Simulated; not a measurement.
**SrMg3: convergence with k mesh**

Input of the first run (k mesh 3 × 2 × 2); the others differ in this setting and in those tied to it:

The input input.yaml:

```yaml
crystal:
  lattice:
    - [3.481915, 0.0, 0.0]
    - [0.0, 5.444842, 0.0]
    - [0.0, 0.0, 6.303416]
  atoms:
    - { symbol: Sr, position: [0.5, 0.0, 0.161739] }
    - { symbol: Mg, position: [0.5, 0.5, 0.808548] }
    - { symbol: Mg, position: [0.0, 0.5, 0.373382] }
    - { symbol: Mg, position: [0.0, 0.0, 0.656331] }
hamiltonian:
  xc: hse06
  pseudopotentials: { kind: paw }
kpoints:
  mp_grid: { grid: [3, 2, 2] }
scf:
  occupations: { method: gaussian, width: 0.05 }
output:
  forces: true
  stress: true
  eigenvalues: true
```

Potentials or basis: built-in PAW.

Run with:

```console
$ dft run input.yaml --threads 2 --pin off --max-ram 5632MiB --backend cpu --events-out ev --progress --plain --runs-dir out
```

The cell comes from a database or a generator and needn't be the stable form of this composition.

Hardware: 2 threads of Intel(R) Xeon(R) 6975P-C (Granite Rapids) (shared host).

| k mesh | energy less the tightest run, at zero smearing (meV/atom) | pressure (GPa) | largest force (eV/Å) | SCF cycles | CPU time (s) | peak memory (GiB) |
| --- | --- | --- | --- | --- | --- | --- |
| 3 × 2 × 2 | 129.00 | 0.88 | 0.189 | 31 | 17 | 0.89 |
| 4 × 3 × 2 | -23.36 | 0.10 | 0.069 | 22 | 28 | 1.2 |
| 5 × 3 × 3 | -19.15 | 0.24 | 0.240 | 21 | 39 | 1.4 |
| 6 × 4 × 3 | 4.75 | 0.44 | 0.114 | 21 | 67 | 2.2 |
| 7 × 5 × 4 | 3.00 | 0.35 | 0.158 | 23 | 110 | 3.2 |
| 9 × 6 × 5 | 7.18 | 0.34 | 0.135 | 24 | 240 | 3.8 |
| 11 × 7 × 6 | 0.00 | 0.36 | 0.160 | 24 | 440 | 4.5 |
| 13 × 8 × 7 | timed out after 900 s | - | - | - | - | - |

Against the tightest run, the pressure stays within 0.1 GPa from 6 × 4 × 3 on. Not settled before the last step: the energy (to 1 meV/atom), the largest force (to 0.005 eV/Å). Meshes of other sizes hit other points, so gaps and Fermi surfaces needn't settle smoothly. The tightest run that finished is the yardstick and may itself not be fully converged.

Caveat, for the tightest run too: the PAW data sets come from PBE, with cores solved anew for the run's functional, which leaves a small shift of forces and pressure; the thresholds are loose for stress.
